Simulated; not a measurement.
# Cd: trial inputs

Aim: change settings of a sound input for Cd at random, sound and unsound, see how each run ends, and step back from each failure until it runs.

Computed with an electronic-structure code (DFT PBE, scalar-relativistic, plane waves, PAW for the reference; the trials change it, as their inputs show, unless a step's input says otherwise).

8 further runs of the same task are left out: 1 for a known fault of the program, 3 that didn't finish, 4 set aside as unsound or not needed.

## 1. The structure to begin with

The structure is hexagonal, space group P6_3/mmc (No. 194). The conventional cell has a = 2.979 Å, b = 2.979 Å, c = 5.618 Å, α = 90.00°, β = 90.00°, γ = 120.00°. Cd (site symmetry -6m2) has 12 Cd at 2.98 to 3.29 Å as nearest neighbours.

As a file:

```cif
data_structure
_symmetry_space_group_name_H-M 'P 1'
_symmetry_Int_Tables_number 1
_cell_length_a 2.9789
_cell_length_b 2.9789
_cell_length_c 5.6177
_cell_angle_alpha 90.000
_cell_angle_beta 90.000
_cell_angle_gamma 120.000
_cell_volume 43.17
loop_
_atom_site_label
_atom_site_type_symbol
_atom_site_fract_x
_atom_site_fract_y
_atom_site_fract_z
_atom_site_occupancy
Cd1 Cd 0.33333 0.66667 0.25000 1
Cd2 Cd 0.66667 0.33333 0.75000 1
```

Source of the structure: the Crystallography Open Database. It is taken as it stands there.

## 2. The reference input

File input.yaml:

```yaml
crystal:
  lattice:
    - [2.9788725081, 0.0, 0.0]
    - [-1.489436254, 2.5797792666, 0.0]
    - [0.0, 0.0, 5.61765]
  atoms:
    - { symbol: Cd, position: [0.3333333333, 0.6666666667, 0.25] }
    - { symbol: Cd, position: [0.6666666667, 0.3333333333, 0.75] }
basis:
  ecutwfc: 420
kpoints:
  mp_grid: { grid: [6, 6, 4] }
hamiltonian:
  xc: pbe
scf:
  occupations: { method: gaussian, width: 0.1 }
output:
  forces: true
  stress: true
  eigenvalues: true
```


These settings were drawn at random to show what each does; none of the numbers is a converged property of the crystal. Energies are extrapolated to zero smearing. Many trials also carry a cap on SCF cycles, which stays when other changes are undone.

## 3. Trial 1

Changes to input.yaml since step 2:

```diff
@@ -9,7 +9,8 @@
 basis:
-  ecutwfc: 420
+  ecutwfc: "16 Ry"
 kpoints:
-  mp_grid: { grid: [6, 6, 4] }
+  mp_grid: { grid: [3, 3, 1] }
 hamiltonian:
   xc: pbe
+  hubbard: { sites: [{ species: Cd, l: d, u_eff: 7.9 }] }
 scf:
@@ -20 +21,4 @@
   eigenvalues: true
+magnetization:
+  spin_polarized: true
+  initial_magnetization: 4.0
```

Launch:

```
$ dft run input.yaml --threads 1 --pin off --max-ram 1331MiB --backend cpu --events-out ev --progress --plain --runs-dir out
```

Output, cut to the lines that bear on the results:

```text
Warning: basis.ecutwfc = 217.691089967904 eV is below the records' recommended 420 eV, and the density's cutoff is lower with it unless basis.ecutrho_ratio is high enough to keep the records' density cutoff: compare with a run at a higher cutoff
Warning: RAYON_NUM_THREADS=1 ignored (pool sized by the plan → 1); use --threads N
Cd: projections on atomic orbitals take those of the free atom [Ar 3d10] 4s2 4p6 4d10 5s2, of charge +0.00 (hamiltonian.pseudopotentials.projection_atoms); the dataset's partial waves leave at most 1.3e-5 of an orbital's norm unspanned inside its sphere
[...]
Pseudopotentials: kind: paw
Pseudopotential: Cd, paw, valence charge 20, recommended cutoff 420 eV (normal), Cd.paw
Functional definition: PBE
[...]
Crystal: 2 atoms, lattice volume = 43.171 Å³
Basis set: ecut = 217.691089967904 eV, 325 PW (Γ), exchange–correlation on 30×30×60 points (8 copies of the dense FFT grid, shifted against one another)
Bands: 27, of which v1, the nominal top of the filled ones, is band 20 counted from 1 (19 counted from 0)
Symmetry: 24 space group operations
Space group: P63/mmc (ITA 194), of the structure as read, at distance tolerance 3.5e-5 Å
Magnetic group: BNS 194.263 (UNI 1493), of the structure as read, at distance tolerance 3.5e-5 Å
k-points: 3 of 9
[...]
Starting moments: Σ|m| = 4 μB on 2 of 2 sites
[...]
SCF iter   1: F=—  HF=-16484.173999 eV  |F-HF|=—  |Δ(HF+E_count)|=         —  Δρ=1.61e-1 (↑1.61e-1 ↓7.41e-2)  dr2=2.62e0  dr2_m=5.12e0  M=4.000 μB ∫|m|=4.000 μB  β_m=1.00  ethr=3.10e-3  ⟨swp⟩=4.5  Hψ=580  notcnv=0
[...]
spin=Collinear: Resta preconditioning applied to the charge; magnetization (m = ρ↑ − ρ↓) channel mixes plain (no charge-response kernel on spin).
[...]
spin=Collinear: Resta preconditioning applied to the charge; magnetization (m = ρ↑ − ρ↓) channel mixes plain (no charge-response kernel on spin).
SCF iter   2: F=-16495.151637 eV  HF=-16495.151637 eV  |F-HF|=3.77e-9  |Δ(HF+E_count)|=  8.00e-10  Δρ=2.31e-6 (↑2.31e-6 ↓2.31e-6)  dr2=7.27e-9  dr2_m=0.00e0  M=0.000 μB ∫|m|=0.000 μB  ethr=3.02e-11  ⟨swp⟩=4.0  Hψ=223  notcnv=0
[...]
the run went on to a lower state: an SCF without moments, with the run's symmetry operations kept, reached one 0.0057 eV below the state on which the run stood (F = -16495.145958 eV). Another filling can lie lower. Whole fillings of corrected shells: none was tried beside an SCF without moments
SCF converged after 2 iterations
Magnetization: 0.0000 μB (20.0000 up, 20.0000 down)
Absolute magnetization: 0.0000 μB (∫|ρ↑−ρ↓|)
Spin contamination: 0.0000 ħ² per cell (⟨S²⟩ above its minimum at these occupations)
Per-site moments (μB) at R_I (Å): [(0.0, 1.2287849095794219), (0.0, 1.2287849095794219)]
Free energy (F): -16495.151637 eV
[...]
E sigma→0 (E₀):  -16495.141648 eV
Entropy (-TS):   -0.019977 eV (-9.989 meV/atom)
Fermi energy:    14.882017 eV
[...]
--- Forces (eV/Å), atoms counted from 1 ---
  atom   1  Cd     0.00000000     0.00000000     0.00000000
  atom   2  Cd    -0.00000000    -0.00000000    -0.00000000
[...]
--- Stress (GPa, compression-positive) ---
       10.588264       0.000000       0.000000
        0.000000      10.588264       0.000000
        0.000000       0.000000      40.339548
  P = ⅓ Tr σ = 20.5054 GPa (205.054 kbar)
--- Band table (eV; the first three rows and the last of 6) ---
[... band rows left out ...]
[...]
Occupation matrices written to <dir>
```

It took 5.8 s on 1 thread of an Arm CPU, shared host; peak memory 0.3 GiB.

The run converges in 26 SCF iterations on 3 irreducible k-points: pressure 20.51 GPa, no gap on the mesh, cell moment 0.00 μB. Under a U the state reached may not be the lowest.

## 4. Trial 2

File input.yaml:

```yaml
crystal:
  lattice:
    - [2.9788725081, 0.0, 0.0]
    - [-1.489436254, 2.5797792666, 0.0]
    - [0.0, 0.0, 5.61765]
  atoms:
    - { symbol: Cd, position: [0.3333333333, 0.6666666667, 0.25] }
    - { symbol: Cd, position: [0.6666666667, 0.3333333333, 0.75], spin: 1.0 }
basis:
  ecutwfc: 420
kpoints:
  mp_grid: { kspacing: 0.68 }
hamiltonian:
  xc: pbe0
  dispersion: vdw-df
scf:
  occupations: { method: gaussian, width: 0.1 }
  lower_state_search: "off"
  max_iter: 66
output:
  forces: true
  stress: true
  eigenvalues: true
  populations: true
magnetization:
  spin_polarized: true
```

Launch:

```
$ dft run input.yaml --threads 1 --pin off --max-ram 1331MiB --backend cpu --events-out ev --progress --plain --runs-dir out
```

Output:

```text
Error: YAML parse error: error: line 15 column 15: hamiltonian.dispersion: `vdw-df` is not `none`, `rvv10`, `d3bj`, `d3bjatm`, `d4` or a map `{method: …, s8: …, a1: …, a2_bohr: …}` (numbers without units, a2 in bohr) or `{method: …, functional: …}`
  --> <input>:15:15
   |
13 | hamiltonian:
14 |   xc: pbe0
15 |   dispersion: vdw-df
   |               ^ hamiltonian.dispersion: `vdw-df` is not `none`, `rvv10`, `d3bj`, `d3bjatm`, `d4` or a map `{method: …, s8: …, a1: …, a2_bohr: …}` (numbers without units, a2 in bohr) or `{method: …, functional: …}`
16 | scf:
17 |   occupations: { method: gaussian, width: 0.1 }
   |
```

Run time: 0.02 s. Hardware: 1 thread, shared host; peak memory 0.05 GiB.

The program refuses the input.

## 5. Trial 2, with the dispersion correction set back

Changes to input.yaml since step 4:

```diff
@@ -14,3 +14,2 @@
   xc: pbe0
-  dispersion: vdw-df
 scf:
```

Launch:

```
$ dft run input.yaml --threads 1 --pin off --max-ram 1331MiB --backend cpu --events-out ev --progress --plain --runs-dir out
```

Output:

```text
Warning: output.stress: scf.convergence.dr2_threshold = 1e-7 eV (the SCF's general default) is looser than the 2e-10 eV advised for a printed stress (1e-10 eV for each atom of the cell: 2). What an SCF threshold leaves in a stress goes as its square root, and in the free energy as the threshold itself, and one threshold admits the most on a small cell: of the crystals measured, under no hybrid functional and no lock of the moments, on runs that ended without the residual-converged pass, on stresses that held no estimate of that error, the worst erred by over 100 MPa in a component at 1e-7 eV an atom and by under 5 at 1e-10. Set scf.convergence.dr2_threshold to 2e-10 eV or tighter. The threshold is an SCF's pass mark: one that does not reach it within its budget of iterations ends unconverged, or closes short of it on a stop that the run arms, and scf.convergence.dr2_threshold's page says what that costs each kind of run
Warning: output.stress: scf.exx.energy_threshold = 1e-6 eV is looser than the 2e-8 eV advised for a stress under a hybrid functional (1e-8 eV for each atom of the cell: 2). Every SCF of the exchange loop can meet its threshold on dr2 while the loop round them stops early: no threshold on dr2 bounds what that leaves in the stress. Set scf.exx.energy_threshold to 2e-8 eV or tighter. The threshold is the loop's pass mark: a loop that does not reach it within its budget of cycles ends unconverged, and scf.exx.energy_threshold's page has the law
Warning: RAYON_NUM_THREADS=1 ignored (pool sized by the plan → 1); use --threads N
Engine: dft, aarch64-unknown-linux-gnu
Pseudopotentials: kind: paw
Pseudopotential: Cd, paw, valence charge 20, recommended cutoff 420 eV (normal), Cd.paw
Functional definition: PBE0
  parameter a = 0.25
  parameter kappa = 0.804
  parameter beta = 0.06672455060314922
  exchange = (1 - a)*pbe_x(kappa = kappa, mu = beta*pi^2/3) + a*exact_x
  correlation = pbe_c(beta = beta)
Crystal: 2 atoms, lattice volume = 43.171 Å³
Basis set: ecut = 420 eV, 835 PW (Γ), exchange–correlation on 40×40×80 points (8 copies of the dense FFT grid, shifted against one another)
Bands: 25, of which v1, the nominal top of the filled ones, is band 20 counted from 1 (19 counted from 0)
Symmetry: 12 space group operations
Space group: P-6m2 (ITA 187), of the structure as read, at distance tolerance 3.5e-5 Å
Magnetic group: BNS 187.209 (UNI 1439), of the structure as read, at distance tolerance 3.5e-5 Å
k-points: 8 of 32 (time reversal used)
Non-local potential: Cd, projectors of the file, l = 0: 3, l = 1: 2, l = 2: 2, l = 3: 1
PAW form: soft (Blöchl's): semilocal exchange-correlation on the pseudo side does not see the compensation charge
PAW frozen core: Cd, regenerated for the run's functional, and the local potential with it (the file was generated under x = pbe(κ = 0.804, μ = 0.2195149727645171), c = pbe(β = 0.06672455060314922))
PAW one-centre angular grid: Cd, 590 points (default); XC on 64 Gauss nodes
Initial density: superposition of atomic densities (chi_scale 0.1, normalization cell)
Starting moments: Σ|m| = 1 μB on 1 of 2 sites
Initial wavefunctions: pseudopotential atomic-orbital guess
Functional: x = pbe(κ = 0.804, μ = 0.2195149727645171), c = pbe(β = 0.06672455060314922), warm-up for x = 0.75 pbe(κ = 0.804, μ = 0.2195149727645171) + 0.25 exact, c = pbe(β = 0.06672455060314922)
iter 1 solved again at ethr=1.22e-3 eV; its pass at ethr=1.00e-1 eV (dr2=4.88e-1 eV) is discarded
SCF iter   1: F=—  HF=-16509.081426 eV  |F-HF|=—  |Δ(HF+E_count)|=         —  Δρ=5.61e-2 (↑5.61e-2 ↓3.89e-2)  dr2=4.85e-1  dr2_m=8.31e-1  M=0.059 μB ∫|m|=0.078 μB  β_m=0.30  ethr=1.22e-3  ⟨swp⟩=6.4  Hψ=2155  notcnv=0
preconditioner: auto → none  [insulator: Δε(μ)=0.866 eV  Ē_g=13.869 eV  σ=0.100 eV  W_gap=0.68  n_scr=22 (ndim 8)  ℏωp=27.7 eV  f_vac=0.000  D(μ)=1.02/eV (n_scr^D=2)]
SCF iter   2: F=—  HF=-16509.044034 eV  |F-HF|=—  |Δ(HF+E_count)|=   3.74e-2  Δρ=3.53e-2 (↑3.53e-2 ↓3.19e-2)  dr2=8.81e-2  dr2_m=4.28e-1  M=0.053 μB ∫|m|=0.067 μB  β_m=0.30  ethr=1.21e-3  ⟨swp⟩=2.9  Hψ=862  notcnv=0  defer=1
SCF iter   3: F=—  HF=-16509.075030 eV  |F-HF|=—  |Δ(HF+E_count)|=   3.10e-2  Δρ=2.48e-2 (↑2.28e-2 ↓2.48e-2)  dr2=1.40e-2  dr2_m=2.18e-1  M=0.048 μB ∫|m|=0.058 μB  β_m=0.30  ethr=2.20e-4  ⟨swp⟩=3.2  Hψ=940  notcnv=0  defer=3
iter 4 solved again at ethr=1.52e-6 eV; its pass at ethr=3.49e-5 eV (dr2=6.08e-4 eV) is discarded
SCF iter   4: F=—  HF=-16509.095278 eV  |F-HF|=—  |Δ(HF+E_count)|=   2.02e-2  Δρ=1.71e-2 (↑1.71e-2 ↓1.65e-2)  dr2=5.70e-4  dr2_m=1.12e-1  M=0.043 μB ∫|m|=0.051 μB  β_m=0.30  ethr=1.52e-6  ⟨swp⟩=2.6  Hψ=1622  notcnv=0  defer=1
SCF iter   5: F=—  HF=-16509.105625 eV  |F-HF|=—  |Δ(HF+E_count)|=   1.03e-2  Δρ=1.21e-2 (↑1.20e-2 ↓1.21e-2)  dr2=5.77e-5  dr2_m=5.74e-2  M=0.039 μB ∫|m|=0.045 μB  β_m=0.30  ethr=1.43e-6  ⟨swp⟩=3.5  Hψ=922  notcnv=0
SCF iter   6: F=—  HF=-16509.110884 eV  |F-HF|=—  |Δ(HF+E_count)|=   5.26e-3  Δρ=8.64e-3 (↑8.60e-3 ↓8.64e-3)  dr2=4.54e-6  dr2_m=2.94e-2  M=0.035 μB ∫|m|=0.041 μB  β_m=0.30  ethr=1.44e-7  ⟨swp⟩=4.0  Hψ=987  notcnv=0
SCF iter   7: F=—  HF=-16509.113560 eV  |F-HF|=—  |Δ(HF+E_count)|=   2.68e-3  Δρ=6.18e-3 (↑6.18e-3 ↓6.18e-3)  dr2=5.10e-8  dr2_m=1.51e-2  M=0.032 μB ∫|m|=0.037 μB  β_m=0.30  ethr=1.14e-8  ⟨swp⟩=4.0  Hψ=1134  notcnv=0
Mixer restart at iter 7: flushing history
spin-set hold released at iteration 7 (site moments contracting): the magnetisation degrees of freedom join the quasi-Newton model from the next iteration; the mixer history was flushed
[... 7 lines left out ...]
SCF 1 converged in 14 iterations: F = -16509.116429 eV  dr2 = 3.26e-9
the exchange loop starts from a state that holds at most 0.1 of the starting moments in size: the semilocal warm-up ended with an absolute magnetisation of 6.3e-4 μB, where they sum to 1 μB in size (1 site). The loop is not seeded from them.
Initial density: handed on by an earlier stage of this run
Starting moments: Σ|m| = 1 μB on 1 of 2 sites; this step starts from the density that it was given
Initial wavefunctions: those handed on with the density
Functional: x = 0.75 pbe(κ = 0.804, μ = 0.2195149727645171) + 0.25 exact, c = pbe(β = 0.06672455060314922)
Frozen-core exchange: fock
[... 2 lines left out ...]
preconditioner: auto → none  [insulator: Δε(μ)=1.863 eV  Ē_g=17.286 eV  σ=0.100 eV  W_gap=0.83  n_scr=22 (ndim 8)  ℏωp=27.7 eV  f_vac=0.000  D(μ)=1.32/eV (n_scr^D=4)]
[... 6 lines left out ...]
SCF iter   8: F=—  HF=-16515.214643 eV  |F-HF|=—  |Δ(HF+E_count)|=   3.99e-4  Δρ=9.85e-5 (↑7.35e-5 ↓9.85e-5)  dr2=9.87e-5  dr2_m=2.52e-6  M=0.062 μB ∫|m|=0.066 μB  β_m=0.79  ethr=1.87e-8  ⟨swp⟩=3.9  Hψ=1078  notcnv=0
SCF iter   9: F=—  HF=-16515.214645 eV  |F-HF|=—  |Δ(HF+E_count)|=   1.81e-6  Δρ=2.63e-5 (↑2.49e-5 ↓2.63e-5)  dr2=9.72e-5  dr2_m=8.36e-8  M=0.062 μB ∫|m|=0.066 μB  β_m=0.66  ethr=7.72e-9  ⟨swp⟩=3.5  Hψ=918  notcnv=0
SCF iter  10: F=—  HF=-16515.214644 eV  |F-HF|=—  |Δ(HF+E_count)|=   6.31e-7  Δρ=1.13e-5 (↑1.09e-5 ↓1.13e-5)  dr2=9.54e-5  dr2_m=4.08e-8  M=0.062 μB ∫|m|=0.066 μB  β_m=0.69  ethr=4.60e-9  ⟨swp⟩=3.0  Hψ=819  notcnv=0
SCF iter  11: F=-16515.214816 eV  HF=-16515.214815 eV  |F-HF|=8.30e-7  |Δ(HF+E_count)|=   1.71e-4  Δρ=8.12e-5 (↑8.12e-5 ↓5.15e-5)  dr2=4.60e-6  dr2_m=9.95e-7  M=0.062 μB ∫|m|=0.068 μB  ethr=1.20e-10  ⟨swp⟩=5.0  Hψ=1654  notcnv=0
SCF 2 stopped early in 11 iterations: F = -16515.214816 eV  dr2 = 4.60e-6
hybrid outer 1: dexx = +1.514e-2 eV, tail = 5.34e-5 eV
Frozen-core exchange: fock
SCF iter   1: F=—  HF=-16515.215137 eV  |F-HF|=—  |Δ(HF+E_count)|=         —  Δρ=4.86e-5 (↑4.86e-5 ↓4.38e-5)  dr2=1.06e-6  dr2_m=1.76e-7  M=0.062 μB ∫|m|=0.068 μB  β_m=0.30  ethr=6.67e-7  ⟨swp⟩=3.5  Hψ=936  notcnv=0
preconditioner: auto → none  [insulator: Δε(μ)=1.700 eV  Ē_g=17.187 eV  σ=0.100 eV  W_gap=0.67  n_scr=22 (ndim 8)  ℏωp=27.7 eV  f_vac=0.000  D(μ)=0.96/eV (n_scr^D=2)]
SCF iter   2: F=—  HF=-16515.215137 eV  |F-HF|=—  |Δ(HF+E_count)|=   5.15e-8  Δρ=2.02e-5 (↑2.02e-5 ↓1.66e-5)  dr2=2.91e-7  dr2_m=9.16e-8  M=0.062 μB ∫|m|=0.068 μB  β_m=0.56  ethr=2.28e-9  ⟨swp⟩=3.8  Hψ=1077  notcnv=0
SCF iter   3: F=—  HF=-16515.215137 eV  |F-HF|=—  |Δ(HF+E_count)|=   1.52e-7  Δρ=2.75e-6 (↑2.75e-6 ↓2.74e-6)  dr2=1.57e-7  dr2_m=1.59e-9  M=0.062 μB ∫|m|=0.068 μB  β_m=0.76  ethr=3.45e-10  ⟨swp⟩=3.2  Hψ=927  notcnv=0
SCF iter   4: F=—  HF=-16515.215137 eV  |F-HF|=—  |Δ(HF+E_count)|=   5.91e-9  Δρ=1.20e-6 (↑1.20e-6 ↓9.93e-7)  dr2=1.57e-7  dr2_m=3.29e-10  M=0.062 μB ∫|m|=0.068 μB  β_m=0.75  ethr=3.00e-12  ⟨swp⟩=3.6  Hψ=1065  notcnv=0
SCF iter   5: F=—  HF=-16515.215138 eV  |F-HF|=—  |Δ(HF+E_count)|=   9.88e-7  Δρ=3.96e-6 (↑3.96e-6 ↓3.11e-6)  dr2=2.51e-8  dr2_m=1.97e-9  M=0.062 μB ∫|m|=0.068 μB  β_m=0.75  ethr=1.87e-12 (applied; sched 1.00e-12)  ⟨swp⟩=4.8  Hψ=1331  notcnv=0
SCF iter   6: F=-16515.215138 eV  HF=-16515.215138 eV  |F-HF|=1.78e-10  |Δ(HF+E_count)|=  2.87e-10  Δρ=7.80e-7 (↑7.80e-7 ↓7.57e-7)  dr2=9.88e-9  dr2_m=1.13e-10  M=0.062 μB ∫|m|=0.068 μB  ethr=1.66e-12 (applied; sched 1.00e-12)  ⟨swp⟩=4.0  Hψ=1226  notcnv=0
SCF 3 converged in 6 iterations: F = -16515.215138 eV  dr2 = 9.88e-9
hybrid outer 2: dexx = +1.380e-6 eV, tail = 6.40e-8 eV, Δε = 4.89e-3 eV (about 2.91e-4 eV left of the loop's levels)
this state was not tested for a lower state beside it, because the functional holds exact exchange (a hybrid, or Hartree-Fock), whose exchange loop this test does not read (fock_operator); the stability check (scf.self_checks: high) cannot read this state: a pseudopotential is PAW: the check reads norm-conserving sets alone
hybrid SCF converged: 2 outer / 17 inner (+14 warm-up), last move |dexx| = 1.38e-6 eV, tail = 6.40e-8 eV
Magnetization: 0.0625 μB (20.0312 up, 19.9688 down)
Absolute magnetization: 0.0690 μB (∫|ρ↑−ρ↓|, with the PAW one-centre terms)
Spin contamination: 0.0001 ħ² per cell (⟨S²⟩ above its minimum at these occupations)
Per-site moments (μB) at R_I (Å): [(0.01013934584009803, 1.2287849095794219), (0.010136833600281772, 1.2287849095794219)]
Free energy (F): -16515.215138 eV
Frozen-core exchange: fock
Harris-Foulkes:  -16515.215138 eV  (|F-HF|=1.78e-10)
Internal energy: -16515.210318 eV  (E = F + TS)
E sigma→0 (E₀):  -16515.212728 eV
Entropy (-TS):   -0.004821 eV (-2.410 meV/atom)
Fermi energy:    13.560347 eV
--- Per-component energies (eV) ---
  E_band       = -919.404959
  E_kinetic    = 1011.348136
  E_local      = -5883.263567  (includes V_loc(G=0)·N_el)
  E_nonlocal   = 65.113974
  E_hartree    = 2773.606865
  E_xc         = -272.988793
  E_vxc        = -342.208430  (∫ρ·V_xc dr)
  E_exx        = -192.527752  (= α·E_x^exact, valence–valence)
  E_paw        = -8060.648660  (= ΣΔE_a)
  E_vpaw       = -932.556128  (= ΣTr[D̂ρ^β])
  E_aug_tail   = 0.000029  (compensation charges beyond the density's cutoff)
  E_ewald      = -5954.629322
  E_core_change = -1.221228  (= ΣΔE_core)
  E_smearing   = -0.004821  (= −TS)
  E_closure    = 0.000000  (closes the sum)
  Σ components = -16515.215138   (vs F -16515.215138, Δ=0.00e0)
--- Forces (eV/Å), atoms counted from 1 ---
  atom   1  Cd    -0.00000000    -0.00000000    -0.00000000
  atom   2  Cd     0.00000000     0.00000000     0.00000000
  max |Σ_I F_I| component: 3.70e-17 eV/Å
--- Stress (GPa, compression-positive) ---
       -0.089531       0.000000      -0.000000
        0.000000      -0.089531       0.000000
       -0.000000       0.000000       0.407583
  P = ⅓ Tr σ = 0.0762 GPa (0.762 kbar)
--- Band table (eV; the first three rows and the last of 16) ---
  k-point 0 ↑: bands = ["-94.5446", "-94.5434", "-54.2341", "-54.2123", "-54.2101", "-54.2101", "-54.2078", "-54.2078", "2.6015", "2.8602", "3.1931", "3.1931", "3.2458", "3.2458", "3.7483", "3.7483", "4.0069", "4.0069", "4.1434", "10.6236", "10.7597", "26.1837"]
  k-point 1 ↑: bands = ["-94.5444", "-94.5444", "-54.2245", "-54.2245", "-54.2090", "-54.2090", "-54.2090", "-54.2090", "2.7362", "2.7362", "3.2023", "3.2023", "3.2023", "3.2023", "3.8966", "3.8966", "3.8966", "3.8966", "5.7642", "5.7642", "19.0200", "19.0200"]
  k-point 2 ↑: bands = ["-94.5424", "-94.5412", "-54.2405", "-54.2381", "-54.2279", "-54.2182", "-54.2153", "-54.2117", "2.6907", "2.9203", "3.2351", "3.2491", "3.4704", "3.5578", "3.5920", "3.7223", "3.7519", "4.0059", "5.9732", "12.1411", "13.1221", "21.5250"]
  k-point 7 ↓: bands = ["-94.5364", "-94.5364", "-54.2570", "-54.2570", "-54.2348", "-54.2348", "-54.2087", "-54.2086", "2.9452", "2.9452", "3.1029", "3.1029", "3.4519", "3.4519", "3.6279", "3.6279", "4.1248", "4.1248", "11.6828", "11.6828", "19.3952", "19.3953"]
--- Löwdin populations: 2 sites ---
  site symbol       q [e]    m [muB]
     0     Cd     19.3985     0.0003
     1     Cd     19.3985     0.0003
  spilling = 0.030077 (of n_electrons = 40.000000)
Error: SIGTERM received: cancelled with checks, solves or products behind the SCF's last iteration cut short or not begun: the result was reported, with what was finished by then. Run again (if it sets checkpoint.write, name a new directory there), the deck makes that work
```

Wall time 46 s (1 thread of an Arm CPU, shared host).

The SCF converged, but the job hit its time limit in the analysis after it, so its record is incomplete and it isn't used below.

The trial was not followed further.

[end of part 1 of 2]
